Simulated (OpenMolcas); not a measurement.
**Pt⁴⁺ among point charges: CASSCF and CASPT2 levels and susceptibility**

Aim: the splitting of the states of Pt⁴⁺ in the field of 5 point charges, its lowest levels with spin-orbit coupling and its magnetic susceptibility.

Method: state-averaged CASSCF and CASPT2, spin-orbit coupling by RASSI with atomic mean-field integrals. Code: OpenMolcas 26.06.

### 1 The atom as given

| Property | Result |
| --- | --- |
| Species | Pt⁴⁺ (platinum, Z = 78, 74 electrons) |
| Basis | ANO-RCC-VDZP [7s6p4d2f], 59 functions |
| Scalar Hamiltonian | DKH2, point nucleus |
| Inactive shells | 1s 2s 2p 3s 3p 3d 4s 4p 4d 4f 5s 5p |
| Active space | 6 electrons in 5 orbitals (5d) |
| Some configurations of this space | 5d6 |
| Orbitals | optimised for each spin and parity, averaged over all roots |

Outer shells as boxes (Hund's rule):

5d6
```
5d [↑↓][↑ ][↑ ][↑ ][↑ ]
```

The ion sits among 5 point charges of -1.3 e arranged as a square pyramid (C4v), 1.8 Å from the ion, with the axial distance 1.656 Å.

The work runs as a chain of OpenMolcas steps in one folder; each step below is one input file. Labels, J, g values, rates, χT and fits are worked out afterwards by a script from the matrices that RASSI stores.

### 2 GATEWAY and SEWARD: basis and integrals

a.inp

```
&GATEWAY
Coord
1

Pt 0.0 0.0 0.0
Basis=ANO-RCC-VDZP
Group=NoSym
NoMove
AngMom=0.0 0.0 0.0
AMFI
XField
5 Angstrom 0
1.800000 0.000000 0.000000 -1.300000
0.000000 1.800000 0.000000 -1.300000
-1.800000 0.000000 0.000000 -1.300000
0.000000 -1.800000 0.000000 -1.300000
0.000000 0.000000 1.656000 -1.300000
&SEWARD
```

Run with:

```bash
> OMP_NUM_THREADS=1 MOLCAS_MEM=1689 MOLCAS_PROJECT=a pymolcas a.inp > a.log
```

Output:

```text
Basis set label: PT.ANO-RCC...7S6P4D2F.

      Electronic valence basis set:
      ------------------
      Associated Effective Charge  78.000000 au
      Associated Actual Charge     78.000000 au
      Nuclear Model: Point charge

      Shell  nPrim  nBasis  Cartesian Spherical Contaminant
         s      24       7        X
         p      21       6        X
         d      15       4                 X
         f      11       2                 X
                  Relativistic Douglas-Kroll-Hess integrals:
                    - DKH order of Hamiltonian: 2
                    - DKH order of Properties : 0
                  Atomic mean-field integrals
```

### 3 Reference wave functions, quintets, 5 roots

a.inp

```
&RASSCF
FileOrb=start.orb
Symmetry=1
Spin=5
nActEl=6 0 0
Inactive=34
Ras2=5
CIRoot=5 5 1
SDav=5
CIMx=300
Iter=120 100
PrWF=0.3
OrbListing=Nothing
MaxOrb=0
>>> COPY $Project.JobIph JOB001
```

start.orb holds the contracted functions of the basis, ordered by shell, or the orbitals of the step before.

Output, shortened:

```text
[...]
      Number of active orbitals                  5
[...]
      Spin quantum number                      2.0
[...]
      Active orbitals                            5
[...]
      Number of CSFs                             5
      Number of root(s) required                 5
[...]
      Convergence after  9 iterations
[...]
      Natural orbitals and occupation numbers for root  1
      sym 1:   1.000000   2.000000   1.000000   1.000000   1.000000
      Natural orbitals and occupation numbers for root  2
      sym 1:   2.000000   1.000000   1.000000   1.000000   1.000000
      Natural orbitals and occupation numbers for root  3
      sym 1:   1.000000   1.000000   2.000000   1.000000   1.000000
::    RASSCF root number  1 Total energy: -18400.21398699
::    RASSCF root number  2 Total energy: -18400.21398699
::    RASSCF root number  3 Total energy: -18400.19753109
::    RASSCF root number  4 Total energy: -18400.19341226
::    RASSCF root number  5 Total energy: -18400.14783224
```

### 4 Reference wave functions, triplets, 45 roots

a.inp

```
&RASSCF
FileOrb=start.orb
Symmetry=1
Spin=3
nActEl=6 0 0
Inactive=34
Ras2=5
CIRoot=45 45 1
SDav=45
CIMx=300
Iter=120 100
PrWF=0.3
OrbListing=Nothing
MaxOrb=0
>>> COPY $Project.JobIph JOB002
```

Run with:

```bash
> OMP_NUM_THREADS=1 MOLCAS_MEM=1689 MOLCAS_PROJECT=a pymolcas a.inp > a.log
```

Output, shortened:

```text
[...]
      Number of active orbitals                  5
[...]
      Spin quantum number                      1.0
[...]
      Active orbitals                            5
[...]
      Number of CSFs                            45
      Number of root(s) required                45
[...]
      Convergence after  7 iterations
[...]
      Natural orbitals and occupation numbers for root  1
      sym 1:   1.081298   1.897236   1.058471   1.886719   0.076275
      Natural orbitals and occupation numbers for root  2
      sym 1:   1.897236   1.081298   1.058471   1.886719   0.076275
      Natural orbitals and occupation numbers for root  3
      sym 1:   1.870523   1.870523   1.001684   1.095872   0.161397
::    RASSCF root number  1 Total energy: -18400.15765272
::    RASSCF root number  2 Total energy: -18400.15765272
::    RASSCF root number  3 Total energy: -18400.15519824
[...]
::    RASSCF root number 27 Total energy: -18400.06092305
::    RASSCF root number 28 Total energy: -18400.05906925
::    RASSCF root number 29 Total energy: -18400.05906925
::    RASSCF root number 30 Total energy: -18400.05421688
```

### 5 Reference wave functions, singlets, 50 roots

a.inp

```
&RASSCF
FileOrb=start.orb
Symmetry=1
Spin=1
nActEl=6 0 0
Inactive=34
Ras2=5
CIRoot=50 50 1
SDav=50
CIMx=300
Iter=120 100
PrWF=0.3
OrbListing=Nothing
MaxOrb=0
>>> COPY $Project.JobIph JOB003
```

Output, shortened:

```text
[...]
      Number of active orbitals                  5
[...]
      Spin quantum number                      0.0
[...]
      Active orbitals                            5
[...]
      Number of CSFs                            50
      Number of root(s) required                50
[...]
      Convergence after  7 iterations
[...]
      Natural orbitals and occupation numbers for root  1
      sym 1:   0.140581   0.057649   1.933296   1.933296   1.935177
      Natural orbitals and occupation numbers for root  2
      sym 1:   0.114626   1.918137   0.964300   1.065669   1.937269
      Natural orbitals and occupation numbers for root  3
      sym 1:   0.114626   0.964300   1.065669   1.918137   1.937269
::    RASSCF root number  1 Total energy: -18400.13030193
::    RASSCF root number  2 Total energy: -18400.11307610
::    RASSCF root number  3 Total energy: -18400.11307610
[...]
::    RASSCF root number 27 Total energy: -18400.01599698
::    RASSCF root number 28 Total energy: -18400.01311460
::    RASSCF root number 29 Total energy: -18400.01311460
::    RASSCF root number 30 Total energy: -18400.00237309
```

### 6 State interaction with spin-orbit coupling

a.inp

```
&RASSI
NrOfJobIphs=3 5 45 50
1 2 3 4 5
1 2 3 4 5 6 7 8 9 10 11 12 13 14 15 16 17 18 19 20 21 22 23 24 25 26 27
28 29 30 31 32 33 34 35 36 37 38 39 40 41 42 43 44 45
1 2 3 4 5 6 7 8 9 10 11 12 13 14 15 16 17 18 19 20 21 22 23 24 25 26 27
28 29 30 31 32 33 34 35 36 37 38 39 40 41 42 43 44 45 46 47 48 49 50
IphNames
JOB001
JOB002
JOB003
EJob
SpinOrbit
DIPRint=1.0
SOCoupling=1000.0
Subsets=2
Property=9
'ANGMOM' 1 'ANGMOM' 2 'ANGMOM' 3 'MLTPL  1' 1 'MLTPL  1' 2 'MLTPL  1' 3
'AMFI' 1 'AMFI' 2 'AMFI' 3
SOProperty=3
'ANGMOM' 1 'ANGMOM' 2 'ANGMOM' 3
```

Run with:

```bash
> OMP_NUM_THREADS=1 MOLCAS_MEM=1689 MOLCAS_PROJECT=a pymolcas a.inp > a.log
```

Output:

```text
SPIN-FREE ENERGIES:
  (Shifted by EMIN (a.u.) =     -18400.2139869898)

 SF State       Relative EMIN(au)   Rel lowest level(eV)    D:o, cm**(-1)      L_eff

     1             0.0000000000        0.0000000000              0.0000         2.0
     2             0.0000000000        0.0000000000              0.0000         2.0
     3             0.0164559001        0.4477878526           3611.6526         2.0
     4             0.0205747275        0.5598668557           4515.6307         2.0
     6             0.0563342730        1.5329336613          12363.9438         4.0
     7             0.0563342730        1.5329336613          12363.9438         4.0
     8             0.0587887458        1.5997232693          12902.6383         3.9
     5             0.0661547457        1.8001623360          14519.2884         2.0
     9             0.0766438590        2.0855856509          16821.3827         4.0
    10             0.0791367363        2.1534202980          17368.5060         4.1
    51             0.0836850553        2.2771863629          18366.7467         4.8
    12             0.0856871846        2.3316670771          18806.1633         4.6
    11             0.0856871846        2.3316670771          18806.1633         4.6
    14             0.0920996010        2.5061578151          20213.5260         4.2
    13             0.0920996010        2.5061578151          20213.5260         4.2
    15             0.0937085247        2.5499388600          20566.6439         4.1
    17             0.0967177024        2.6318227556          21227.0821         3.4
    16             0.0967177024        2.6318227556          21227.0821         3.4
    52             0.1009108850        2.7459250685          22147.3793         5.2
    53             0.1009108850        2.7459250685          22147.3793         5.2
    18             0.1061993365        2.8898311635          23308.0602         4.9
    19             0.1096559437        2.9838902385          24066.6978         4.5
    54             0.1141355702        3.1057870848          25049.8622         3.8
    21             0.1164560470        3.1689304767          25559.1480         3.5
    20             0.1164560470        3.1689304767          25559.1480         3.5
    55             0.1169340473        3.1819375269          25664.0569         5.4
    22             0.1169714082        3.1829541690          25672.2567         3.5
    23             0.1171888536        3.1888711587          25719.9804         3.4
    56             0.1205920672        3.2814773190          26466.8995         4.8
    24             0.1238570788        3.3703228092          27183.4867         4.1
    25             0.1238570788        3.3703228092          27183.4867         4.1
    26             0.1253125527        3.4099282731          27502.9263         4.0
    57             0.1256087471        3.4179881345          27567.9335         5.6
    27             0.1272974307        3.4639395561          27938.5567         2.6
    28             0.1272974307        3.4639395561          27938.5567         2.6
    58             0.1315526677        3.5797304526          28872.4732         5.8
    59             0.1315526677        3.5797304526          28872.4732         5.8
    29             0.1317687768        3.5856110815          28919.9037         3.3
    60             0.1391713004        3.7870440102          30544.5699         4.7
    61             0.1394286200        3.7940460329          30601.0450         4.8
Eigenvalues of complex Hamiltonian:
   -----------------------------------
  (Shifted by EMIN (a.u.) =     -18400.2139869898)

 SO State       Relative EMIN(au)   Rel lowest level(eV)    D:o, cm**(-1)     J-value

     1            -0.0456463243        0.0000000000              0.0000         3.3
     2            -0.0448458478        0.0217820746            175.6843         3.9
     3            -0.0445781142        0.0290674789            234.4450         3.7
     4            -0.0445781142        0.0290674788            234.4450         3.7
     5            -0.0414853046        0.1132271142            913.2383         3.3
     6            -0.0362980620        0.2543791768           2051.7064         2.8
     7            -0.0362980620        0.2543791768           2051.7064         2.8
     8            -0.0202211983        0.6918529248           5580.1702         1.8
     9            -0.0167937412        0.7851187828           6332.4100         1.6
    10            -0.0125841110        0.8996686551           7256.3171         2.4
    11            -0.0125841111        0.8996686550           7256.3171         2.4
    12            -0.0117499903        0.9223662373           7439.3854         1.6
    13            -0.0100081684        0.9697636263           7821.6711         2.8
    14            -0.0037907824        1.1389473161           9186.2296         1.9
    15             0.0011386625        1.2730843477          10268.1177         2.2
    16             0.0011386625        1.2730843477          10268.1177         2.2
    17             0.0018615380        1.2927547913          10426.7706         1.6
    18             0.0056336369        1.3953988303          11254.6506         2.4
    19             0.0093775549        1.4972760298          12076.3456         1.2
    20             0.0093775549        1.4972760298          12076.3456         1.2
    21             0.0224048717        1.8517673801          14935.5112         3.5
    22             0.0254668313        1.9350875436          15607.5336         3.7
    23             0.0254668313        1.9350875439          15607.5336         3.7
    24             0.0257637361        1.9431667358          15672.6967         3.5
    25             0.0360283958        2.2224823544          17925.5291         2.5
    26             0.0388547007        2.2993900309          18545.8313         2.1
    27             0.0388547007        2.2993900308          18545.8313         2.1
    28             0.0421911520        2.3901794958          19278.0977         2.0
    29             0.0423663958        2.3949481215          19316.5593         2.3
    30             0.0455180139        2.4807080197          20008.2595         1.9
    31             0.0497763714        2.5965838293          20942.8610         3.6
    32             0.0498783643        2.5993591974          20965.2458         3.0
    33             0.0506715268        2.6209422496          21139.3249         3.3
    34             0.0506715268        2.6209422498          21139.3249         3.3
    35             0.0517476375        2.6502247131          21375.5039         2.2
    36             0.0560699747        2.7678415004          22324.1472         3.8
    37             0.0569347801        2.7913740549          22513.9501         4.3
    38             0.0569347801        2.7913740546          22513.9501         4.3
    39             0.0583411017        2.8296420135          22822.6020         2.1
    40             0.0626317050        2.9463952771          23764.2806         3.8
    41             0.0626875414        2.9479146623          23776.5352         3.3
Weights of the five most important spin-orbit-free states for each spin-orbit state.

 SO State  Total energy (au)           Spin-free states, spin, and weights
 -------------------------------------------------------------------------------------------------------
    1        -0.045646       1 2.0  0.2946    2 2.0  0.2946    3 2.0  0.0756    8 1.0  0.0710    7 1.0  0.0645
    2        -0.044846       3 2.0  0.2800    2 2.0  0.2106    1 2.0  0.2106    9 1.0  0.0799    6 1.0  0.0383
    3        -0.044578       2 2.0  0.4747    3 2.0  0.2209    6 1.0  0.0724    9 1.0  0.0459    8 1.0  0.0415
    4        -0.044578       1 2.0  0.4747    3 2.0  0.2209    7 1.0  0.0724    9 1.0  0.0459    8 1.0  0.0415
    5        -0.041485       2 2.0  0.3292    1 2.0  0.3292    3 2.0  0.0879    4 2.0  0.0583   22 1.0  0.0463
    6        -0.036298       2 2.0  0.4001    1 2.0  0.3011    4 2.0  0.1174   22 1.0  0.0406   29 1.0  0.0238
    7        -0.036298       1 2.0  0.4001    2 2.0  0.3011    4 2.0  0.1174   22 1.0  0.0406   29 1.0  0.0238
    8        -0.020221       4 2.0  0.5856    5 2.0  0.0926    6 1.0  0.0424    7 1.0  0.0424   21 1.0  0.0282
    9        -0.016794       4 2.0  0.6340    5 2.0  0.1358   21 1.0  0.0348   20 1.0  0.0348   16 1.0  0.0166
   10        -0.012584       2 2.0  0.4791    1 2.0  0.2223   10 1.0  0.0634    6 1.0  0.0441   23 1.0  0.0340
   11        -0.012584       1 2.0  0.4791    2 2.0  0.2223   10 1.0  0.0634    7 1.0  0.0441   23 1.0  0.0340
   12        -0.011750       3 2.0  0.2535    4 2.0  0.2106   17 1.0  0.0781   16 1.0  0.0781    7 1.0  0.0773
```

Time for these steps: 22 s (1 thread of Arm Neoverse V2, shared host).

States without spin-orbit coupling:

| state | degeneracy | E (cm-1) | free-ion L (%) |
| --- | --- | --- | --- |
| quintet | 2 | 0 | D (100) |
| quintet | 1 | 3612 | D (100) |
| quintet | 1 | 4516 | D (100) |
| triplet | 2 | 12364 | H (50) |
| triplet | 1 | 12903 | G (39) |
| quintet | 1 | 14519 | D (100) |
| triplet | 1 | 16821 | F (44) |
| triplet | 1 | 17369 | H (63) |
| singlet | 1 | 18367 | G (50) |
| triplet | 2 | 18806 | H (72) |
| triplet | 2 | 20214 | H (58) |
| triplet | 1 | 20567 | G (46) |
| triplet | 2 | 21227 | G (33) |
| singlet | 2 | 22147 | I (58) |
| triplet | 1 | 23308 | H (89) |
| triplet | 1 | 24067 | H (68) |
| singlet | 1 | 25050 | D (43) |
| triplet | 2 | 25559 | F (55) |
| singlet | 1 | 25664 | I (68) |
| triplet | 1 | 25672 | F (64) |
| triplet | 1 | 25720 | P (44) |
| singlet | 1 | 26467 | G (50) |
| triplet | 2 | 27183 | G (52) |
| triplet | 1 | 27503 | G (99) |

With spin-orbit coupling:

```tsv
E (cm-1)	Degeneracy	2S+1	g
0.0	1	5	
175.7	1	5	
234.4	2	5	0.00 0.00 2.16
913.2	1	5	
2052	2	5	0.00 0.00 8.61
5580	1	5	
6332	1	5	
7256	2	5	0.00 0.00 4.45
7439	1	5	
7822	1	5	
9186	1	5	
10268	2	5	0.00 0.00 2.78
10427	1	5	
11255	1	5	
12076	2	5	0.00 0.00 1.31
14936	1	3	
15608	2	3	0.00 0.00 0.31
15673	1	3	
17926	1	5	
18546	2	5	0.00 0.00 0.90
19278	1	3	
19317	1	3	
20008	1	3	
20943	1	3
```

The table of states holds 24 of 76 computed; the rest, higher up, is left out. Principal g values are given for doublets only; a zero marks a field direction without first-order Zeeman splitting.

Powder χT (cm³ K/mol): 0.04 at 2 K, 0.09 at 5 K, 0.18 at 10 K, 0.36 at 20 K, 0.93 at 50 K, 1.97 at 100 K, 2.73 at 150 K, 3.18 at 200 K, 3.46 at 250 K, 3.64 at 300 K.

Orbitals of the lowest block (energies include the constant potential of the surroundings):

| shell | space | energy (hartree) | mean occupation | ⟨r²⟩ (bohr²) |
| --- | --- | --- | --- | --- |
| 1s | inactive | -2890.1742 | 2.000 | 0.000375 |
| 2s | inactive | -513.5819 | 2.000 | 0.00612 |
| 2p | inactive | -447.3476 | 6.000 | 0.00512 |
| 3s | inactive | -123.0818 | 2.000 | 0.0398 |
| 3p | inactive | -103.3336 | 6.000 | 0.0407 |
| 3d | inactive | -80.8262 | 10.000 | 0.0340 |
| 4s | inactive | -27.7305 | 2.000 | 0.195 |
| 4p | inactive | -21.1029 | 6.000 | 0.220 |
| 4d | inactive | -12.6750 | 10.000 | 0.253 |
| 4f | inactive | -3.3160 | 14.000 | 0.317 |
| 5s | inactive | -4.3407 | 2.000 | 1.04 |
| 5p | inactive | -2.4627 | 6.000 | 1.34 |
| 5d | RAS2 |  | 6.000 | 2.46 |

(Part 1 of 2 ends here.)
